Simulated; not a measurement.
# C3H9F2NSeZr: a spread of methods and bases, part 2 of 2

Gaussian basis; the settings change from run to run.

**6. RPBE/x2c-TZVPPall**

This run has D3(BJ) dispersion.

File in.yaml:

```yaml
crystal:
  periodic: [false, false, false]
  atoms:
    - {symbol: C, position_ang: [0.356326, 2.145634, -1.430360]}
    - {symbol: Se, position_ang: [-0.669725, 2.756096, 0.130993]}
    - {symbol: Zr, position_ang: [-0.475524, 0.705455, 1.702658]}
    - {symbol: F, position_ang: [-2.152452, 0.468793, 2.586587]}
    - {symbol: F, position_ang: [1.042189, 0.884872, 2.851636]}
    - {symbol: N, position_ang: [-0.105384, -0.811006, 0.455345]}
    - {symbol: C, position_ang: [1.215716, -1.268499, 0.092344]}
    - {symbol: C, position_ang: [-1.170092, -1.560770, -0.172366]}
    - {symbol: H, position_ang: [0.303530, 2.941673, -2.170983]}
    - {symbol: H, position_ang: [-0.084051, 1.237293, -1.833957]}
    - {symbol: H, position_ang: [1.395953, 1.975855, -1.158630]}
    - {symbol: H, position_ang: [1.361216, -2.322243, 0.363604]}
    - {symbol: H, position_ang: [1.984836, -0.684706, 0.605501]}
    - {symbol: H, position_ang: [1.385735, -1.174249, -0.988235]}
    - {symbol: H, position_ang: [-2.149700, -1.184046, 0.137013]}
    - {symbol: H, position_ang: [-1.122409, -2.624271, 0.095202]}
    - {symbol: H, position_ang: [-1.116154, -1.485878, -1.266343]}
basis:
  gaussian: {orbitals: x2c-TZVPPall}
hamiltonian: {xc: {name: RPBE}, dispersion: d3bj}
output: {forces: true}
```

Command:

```bash
$ dft run in.yaml --threads 4 --pin off --events-out ev --progress --plain --max-ram 46080MiB --backend cuda --devices 0, --max-vram 37GiB
```

Standard output, shortened:

```text
Functional definition: RPBE
  name "RPBE"
  cite "Hammer, Hansen & Nørskov, Phys. Rev. B 59, 7413 (1999) doi:10.1103/PhysRevB.59.7413"
  cite "Perdew, Burke & Ernzerhof, Phys. Rev. Lett. 77, 3865 (1996) doi:10.1103/PhysRevLett.77.3865"
[...]
2456 factors; their error is unknown
[...]
mean field -174232.73444850 eV, -6402.9348917932 hartree, gradient 3.7e-5 eV, S^2 0.000000; 0 other end points of the search recorded, 0 dependent functions left out
[...]
reference -174232.73453021 eV, -6402.9348947962 hartree; 63, 63 occupied and 376, 376 virtual orbitals, 2456 factors
Total energy: -174235.40883775 eV, -6403.0331737854 hartree
Relativity: scalar
Atom 0 at     0.356326     2.145634    -1.430360 Å, force     0.075953    -0.091841    -0.095741 eV/Å
Atom 1 at    -0.669725     2.756096     0.130993 Å, force    -0.144941     0.005996     0.288153 eV/Å
[...]
Atom 7 at    -1.170092    -1.560770    -0.172366 Å, force    -0.150948    -0.027012    -0.012368 eV/Å
Atom 8 at     0.303530     2.941673    -2.170983 Å, force    -0.028900     0.169855    -0.116703 eV/Å
Atom 9 at    -0.084051     1.237293    -1.833957 Å, force    -0.091582    -0.170020    -0.028580 eV/Å
Atom 10 at     1.395953     1.975855    -1.158630 Å, force     0.175127    -0.042011     0.092751 eV/Å
Atom 11 at     1.361216    -2.322243     0.363604 Å, force     0.023672    -0.227691     0.052740 eV/Å
Atom 12 at     1.984836    -0.684706     0.605501 Å, force     0.103900     0.141202     0.116606 eV/Å
Atom 13 at     1.385735    -1.174249    -0.988235 Å, force     0.025225     0.018803    -0.223918 eV/Å
Atom 14 at    -2.149700    -1.184046     0.137013 Å, force    -0.154397     0.110629     0.088698 eV/Å
Atom 15 at    -1.122409    -2.624271     0.095202 Å, force     0.017073    -0.228612     0.051463 eV/Å
Atom 16 at    -1.116154    -1.485878    -1.266343 Å, force     0.024518     0.017706    -0.228757 eV/Å
Dipole moment:     0.217663    -0.593800    -0.509703 e Å
```

Run time: 4.7 s. Hardware: 1 × H100 (card shared with other runs) with 4 threads of AMD EPYC 7R13, shared host.

Largest force 0.646 eV/Å, dipole 3.90 D.

**7. wB97X/STO-3G**

in.yaml, as its differences from that of step 6:

```diff
@@ -21,4 +21,4 @@
 basis:
-  gaussian: {orbitals: x2c-TZVPPall}
-hamiltonian: {xc: {name: RPBE}, dispersion: d3bj}
+  gaussian: {orbitals: STO-3G}
+hamiltonian: {xc: {name: wB97X}}
 output: {forces: true}
```

Command:

```bash
$ dft run in.yaml --threads 4 --pin off --events-out ev --progress --plain --max-ram 46080MiB --backend cpu
```

Standard output, shortened:

```text
Functional definition: wB97X
  name "wB97X"
  cite "Chai & Head-Gordon, J. Chem. Phys. 128, 084106 (2008) doi:10.1063/1.2834918"
  cite "Becke, J. Chem. Phys. 107, 8554 (1997) doi:10.1063/1.475007"
[...]
  # The coefficients of nought are those of the uniform gas.
[...]
      + exact_x_lr(omega)
[...]
      + integral(e_c_pw_opposite_spin*poly(b97_u_opposite, 1, cos1, cos2, cos3, cos4))
1070 factors; integrals over basis functions are off by at most 5.3e-5 eV
307 factors; integrals over basis functions are off by at most 1.6e-6 eV
[...]
mean field -170053.27061112 eV, -6249.3424287119 hartree, gradient 3.7e-5 eV, S^2 0.000000; 0 other end points of the search recorded, 0 dependent functions left out
[...]
reference -170053.27058533 eV, -6249.3424277639 hartree; 63, 63 occupied and 21, 21 virtual orbitals, 1070 factors
Total energy: -170053.27058533 eV, -6249.3424277639 hartree
[...]
Atom 7 at    -1.170092    -1.560770    -0.172366 Å, force    -0.889076    -0.899846    -0.741108 eV/Å
Atom 8 at     0.303530     2.941673    -2.170983 Å, force     0.089491     0.110861    -0.357827 eV/Å
Atom 9 at    -0.084051     1.237293    -1.833957 Å, force     0.014887    -0.324987    -0.270101 eV/Å
Atom 10 at     1.395953     1.975855    -1.158630 Å, force     0.362989    -0.140393    -0.080115 eV/Å
Atom 11 at     1.361216    -2.322243     0.363604 Å, force     0.110894    -0.379329     0.025721 eV/Å
Atom 12 at     1.984836    -0.684706     0.605501 Å, force     0.185736     0.236265     0.171171 eV/Å
Atom 13 at     1.385735    -1.174249    -0.988235 Å, force     0.111087    -0.017883    -0.350034 eV/Å
Atom 14 at    -2.149700    -1.184046     0.137013 Å, force    -0.258527     0.179129     0.132832 eV/Å
Atom 15 at    -1.122409    -2.624271     0.095202 Å, force    -0.022412    -0.397454     0.012655 eV/Å
Atom 16 at    -1.116154    -1.485878    -1.266343 Å, force    -0.017289    -0.054209    -0.369178 eV/Å
Dipole moment:     0.169180    -0.638997     0.014312 e Å
```

Wall time 6.5 s (4 threads of AMD EPYC 7R13, shared host).

Largest force 1.844 eV/Å, dipole 3.18 D.

**8. revPBE/def2-SVPD**

This run has unrestricted orbitals, density fitting with def2-universal-jkfit, a grid of angular degree 47.

in.yaml, as its differences from that of step 7:

```diff
@@ -21,4 +21,5 @@
 basis:
-  gaussian: {orbitals: STO-3G}
-hamiltonian: {xc: {name: wB97X}}
+  gaussian: {orbitals: def2-SVPD, fitting: {mean_field: def2-universal-jkfit}, final_grid: {core_spheres: 20, valence_spheres: 16, degree: 47}}
+magnetization: {spin_polarized: true, initial_magnetization: 0}
+hamiltonian: {xc: {name: revPBE}}
 output: {forces: true}
```

Command:

```bash
$ dft run in.yaml --threads 4 --pin off --events-out ev --progress --plain --max-ram 46080MiB --backend cuda --devices 0, --max-vram 37GiB
```

Standard output, shortened:

```text
Functional definition: revPBE
  name "revPBE"
  cite "Zhang & Yang, Phys. Rev. Lett. 80, 890 (1998) doi:10.1103/PhysRevLett.80.890"
  cite "Perdew, Burke & Ernzerhof, Phys. Rev. Lett. 77, 3865 (1996) doi:10.1103/PhysRevLett.77.3865"
[...]
1139 factors; integrals over basis functions are off by at most 2.4e-1 eV
[...]
mean field -76795.80042625 eV, -2822.1936116017 hartree, gradient 3.8e-5 eV, S^2 0.000000; 0 other end points of the search recorded, 0 dependent functions left out
[...]
reference -76795.80051820 eV, -2822.1936149808 hartree; 49, 49 occupied and 224, 224 virtual orbitals, 1139 factors
Total energy: -76795.80051820 eV, -2822.1936149808 hartree
Atom 0 at     0.356326     2.145634    -1.430360 Å, force    -0.072368     0.073603     0.089886 eV/Å
Atom 1 at    -0.669725     2.756096     0.130993 Å, force    -0.291507     0.416621     0.231626 eV/Å
[...]
Atom 7 at    -1.170092    -1.560770    -0.172366 Å, force    -0.106868     0.017079     0.035406 eV/Å
Atom 8 at     0.303530     2.941673    -2.170983 Å, force    -0.000860     0.366105    -0.396375 eV/Å
Atom 9 at    -0.084051     1.237293    -1.833957 Å, force    -0.192534    -0.443412    -0.258166 eV/Å
Atom 10 at     1.395953     1.975855    -1.158630 Å, force     0.547358    -0.089492     0.087034 eV/Å
Atom 11 at     1.361216    -2.322243     0.363604 Å, force     0.094113    -0.501693     0.114046 eV/Å
Atom 12 at     1.984836    -0.684706     0.605501 Å, force     0.360487     0.235220     0.203876 eV/Å
Atom 13 at     1.385735    -1.174249    -0.988235 Å, force     0.108569     0.019859    -0.494929 eV/Å
Atom 14 at    -2.149700    -1.184046     0.137013 Å, force    -0.443423     0.141021     0.111086 eV/Å
Atom 15 at    -1.122409    -2.624271     0.095202 Å, force     0.000514    -0.516422     0.105846 eV/Å
Atom 16 at    -1.116154    -1.485878    -1.266343 Å, force     0.001111     0.010867    -0.513867 eV/Å
Dipole moment:     0.229296    -0.621478    -0.532605 e Å
```

Run time: 3.8 s. Hardware: 1 × H100 (card shared with other runs) with 4 threads of AMD EPYC 7R13, shared host.

Largest force 0.903 eV/Å, dipole 4.08 D, ⟨S²⟩ 0.000.

**9. B97/def2-TZVPP**

This run has atoms shaken by 0.15 Å, high accuracy.

File in.yaml:

```yaml
crystal:
  periodic: [false, false, false]
  atoms:
    - {symbol: C, position_ang: [0.131211, 1.983336, -1.635510]}
    - {symbol: Se, position_ang: [-0.721334, 2.925038, 0.044839]}
    - {symbol: Zr, position_ang: [-0.940548, 0.650142, 1.778277]}
    - {symbol: F, position_ang: [-2.282144, 0.627388, 2.611739]}
    - {symbol: F, position_ang: [0.860891, 0.671513, 2.948122]}
    - {symbol: N, position_ang: [0.080753, -0.831778, 0.510257]}
    - {symbol: C, position_ang: [1.114945, -1.220301, -0.255076]}
    - {symbol: C, position_ang: [-1.167647, -1.402662, -0.175285]}
    - {symbol: H, position_ang: [0.228309, 2.998205, -2.026837]}
    - {symbol: H, position_ang: [0.093930, 1.302391, -1.715043]}
    - {symbol: H, position_ang: [1.612243, 1.662002, -1.061360]}
    - {symbol: H, position_ang: [1.572659, -2.131551, 0.619050]}
    - {symbol: H, position_ang: [1.938929, -0.647851, 0.601302]}
    - {symbol: H, position_ang: [1.450476, -1.236665, -0.766967]}
    - {symbol: H, position_ang: [-2.462123, -1.251821, 0.156713]}
    - {symbol: H, position_ang: [-1.339632, -2.753248, 0.342925]}
    - {symbol: H, position_ang: [-1.189345, -1.306695, -1.050784]}
basis:
  gaussian: {orbitals: def2-TZVPP}
hamiltonian: {xc: {name: B97}}
accuracy: high
```

Launched as before.

Standard output, shortened:

```text
Functional definition: B97
  name "B97"
  cite "Becke, J. Chem. Phys. 107, 8554 (1997) doi:10.1063/1.475007"
[...]
      + integral(e_c_pw_opposite_spin*poly(b97_u_opposite, cos0, cos1, cos2))
7393 factors; integrals over basis functions are off by at most 2.9e-8 eV
[...]
mean field -76784.47594295 eV, -2821.7774445162 hartree, gradient 8.0e-8 eV, S^2 0.000000; 0 other end points of the search recorded, 0 dependent functions left out
reference -76784.47594732 eV, -2821.7774446769 hartree; 49, 49 occupied and 367, 367 virtual orbitals, 7393 factors
Total energy: -76784.47594732 eV, -2821.7774446769 hartree
```

Wall time 14 s (1 × H100 (card shared with other runs) with 4 threads of AMD EPYC 7R13, shared host); peak host memory 2.1 GiB.

**10. All runs side by side**

| level | charge | multiplicity | geometry | functions | energy (eV) | time |
| --- | --- | --- | --- | --- | --- | --- |
| BLYP/def2-SVP | 0 | 1 | relaxed | 192 | -76799.766 | 12 s |
| RPBE/def2-TZVPP | 0 | 1 | relaxed | 416 | -76821.482 | 3.3 s |
| BLYP/ANO-RCC-VTZP | 0 | 3 | shaken | 417 | -174234.198 | 23 s |
| B3LYP/def2-TZVPD | 0 | 1 | relaxed | 406 | -76825.427 | 12 s |
| RPBE/x2c-TZVPPall | 0 | 1 | relaxed | 439 | -174235.409 | 4.7 s |
| wB97X/STO-3G | 0 | 1 | relaxed | 84 | -170053.271 | 6.5 s |
| revPBE/def2-SVPD | 0 | 1 | relaxed | 273 | -76795.801 | 3.8 s |
| B97/def2-TZVPP | 0 | 1 | shaken | 416 | -76784.476 | 14 s |

**11. Summary of results**

This closing draws on all 2 parts.

| quantity | value |
| --- | --- |
| runs | 8 |
| quickest | RPBE/def2-TZVPP, 3.3 s |
| slowest | BLYP/ANO-RCC-VTZP, 23 s |
| spread of total energies, same state and geometry | 97439.6 eV |
| dipole, same state and geometry | 3.18 to 4.08 D |

Run time spans a factor of 7, from RPBE/def2-TZVPP to BLYP/ANO-RCC-VTZP. The jobs differ in tasks and options as well as level. The totals spread over 97440 eV; they can't be compared across methods or bases. Some of these runs are scalar-relativistic and others not, which shifts the totals of all-electron atoms past neon by eV; core potentials, where a basis has them, take the core out of the total altogether. At the PBE0-D4/def2-TZVP geometry and in the same state, runs without warnings or point charges leave forces up to 1.84 eV/Å (wB97X/STO-3G). At that geometry and state the dipole changes by 29 % between the lowest and highest value.
